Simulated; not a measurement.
# Molecular dynamics of Li$_{3}$H$_{8}$N$_{4}$, charge -1

input.yaml

```yaml
accuracy: low
crystal:
  lattice:
    - [0.0, 3.523519, 5.470627]
    - [3.494419, 0.0, 5.470627]
    - [3.494419, 3.523519, 0.0]
  atoms:
    - { symbol: Li, position: [0.382469, 0.382469, 0.617531] }
    - { symbol: Li, position: [0.632469, 0.632469, 0.867531] }
    - { symbol: Li, position: [0.867531, 0.867531, 0.632469] }
    - { symbol: H, position: [0.694522, 0.223926, 0.971407] }
    - { symbol: H, position: [0.223926, 0.694522, 0.110145] }
    - { symbol: H, position: [0.110145, 0.971407, 0.223926] }
    - { symbol: H, position: [0.971407, 0.110145, 0.694522] }
    - { symbol: H, position: [0.555478, 0.026074, 0.278593] }
    - { symbol: H, position: [0.026074, 0.555478, 0.139855] }
    - { symbol: H, position: [0.139855, 0.278593, 0.026074] }
    - { symbol: H, position: [0.278593, 0.139855, 0.555478] }
    - { symbol: "N", position: [0.739476, 0.260524, 0.739476] }
    - { symbol: "N", position: [0.260524, 0.739476, 0.260524] }
    - { symbol: "N", position: [0.510524, 0.989476, 0.510524] }
    - { symbol: "N", position: [0.989476, 0.510524, 0.989476] }
total_charge: -1
basis:
  ecutwfc: 420.0
kpoints:
  mp_grid: { grid: [2, 2, 2] }
hamiltonian:
  xc: pbesol
scf:
  occupations: { method: fermi_dirac, width: 0.05 }
  lower_state_search: "off"
md:
  timestep: 0.5
  n_steps: 200
  ensemble: nvt_langevin
  temperature: 1800.0
  initial_velocities: maxwell_boltzmann
  seed: 226120
  friction: 0.5
```

Run as:

```bash
$ dft run input.yaml --threads 1 --pin off --max-ram 3072MiB --backend cpu --events-out ev --progress --plain --runs-dir out
```

It starts from an unrelaxed structure (largest force component 0.82 eV/Å).

Output, in part (step lines):

```
md step     0: t =     0.00 fs  T =  1680.0 K  F+E_penalty+E_count = -2252.26374497 eV  E_kin = 3.257352 eV  (10 SCF iters)
md step     1: t =     0.50 fs  T =  1600.3 K  F+E_penalty+E_count = -2252.24742395 eV  E_kin = 3.102771 eV  (7 SCF iters)
md step     2: t =     1.00 fs  T =  1084.5 K  F+E_penalty+E_count = -2252.16694791 eV  E_kin = 2.102706 eV  (7 SCF iters)
md step     3: t =     1.50 fs  T =  1537.1 K  F+E_penalty+E_count = -2252.04013935 eV  E_kin = 2.980277 eV  (7 SCF iters)
md step     4: t =     2.00 fs  T =  1611.4 K  F+E_penalty+E_count = -2251.88933901 eV  E_kin = 3.124365 eV  (7 SCF iters)
md step     5: t =     2.50 fs  T =  1333.5 K  F+E_penalty+E_count = -2251.76843092 eV  E_kin = 2.585616 eV  (6 SCF iters)
md step     6: t =     3.00 fs  T =  1568.3 K  F+E_penalty+E_count = -2251.62594049 eV  E_kin = 3.040708 eV  (6 SCF iters)
md step     7: t =     3.50 fs  T =  1325.8 K  F+E_penalty+E_count = -2251.54203795 eV  E_kin = 2.570686 eV  (6 SCF iters)
[... lines left out ...]
md step   199: t =    99.50 fs  T =  1427.7 K  F+E_penalty+E_count = -2250.74318537 eV  E_kin = 2.768079 eV  (8 SCF iters)
md step   200: t =   100.00 fs  T =  1483.2 K  F+E_penalty+E_count = -2250.81363190 eV  E_kin = 2.875764 eV  (8 SCF iters)
```

The steps, from the saved trajectory:

```tsv
time (fs)	T (K)	potential energy less start (eV)
0.0	1680	0.000
3.0	1568	0.638
6.0	1841	1.132
9.0	1997	1.063
12.0	1748	0.879
15.0	1875	1.081
18.0	1509	0.855
21.0	1708	0.943
24.0	1653	1.314
27.0	1447	1.745
30.0	1419	1.116
33.0	1740	1.047
36.0	1984	0.717
39.0	1557	1.548
42.0	2006	1.492
45.0	1385	1.075
48.0	1619	0.712
51.0	1266	1.292
54.0	1137	2.065
57.0	2045	1.501
60.0	2224	1.096
63.0	1420	1.398
66.0	2395	1.329
69.0	2443	2.101
72.0	1569	2.504
75.0	1856	2.384
78.0	1765	2.893
81.0	1611	2.676
84.0	2286	1.524
87.0	1482	1.445
90.0	2036	1.784
93.0	940	1.783
96.0	1594	1.434
99.0	1404	1.574
```

All steps were run. A run of 0.1 ps of so small a system gives no equilibrium averages. The friction is so strong that the motion is overdamped, so the time scale means little. Limits of this set-up: coarse k mesh, low accuracy level, charged cell in a uniform background, uncorrected.

Mean squared displacements from the first frame to the last, about the centre of mass: Li 0.05 Å², H 0.26 Å², N 0.06 Å².

Last frame:

```xyz
15
Lattice="0.0000 3.5235 5.4706 3.4944 0.0000 5.4706 3.4944 3.5235 0.0000" Properties=species:S:1:pos:R:3
Li 3.637 3.563 3.815
Li 5.356 5.486 6.786
Li 5.316 5.527 9.436
H 3.831 6.452 4.745
H 2.829 1.516 4.701
H 4.269 1.347 5.432
H 2.725 6.160 5.674
H 1.446 2.930 2.833
H 2.245 0.958 3.418
H 1.945 0.961 1.876
H 2.664 3.690 2.221
N 3.691 5.693 5.439
N 3.391 1.970 5.280
N 5.371 3.789 8.405
N 5.261 7.412 8.175
```

Run time: 5.4 min on 1 CPU thread of a shared host.
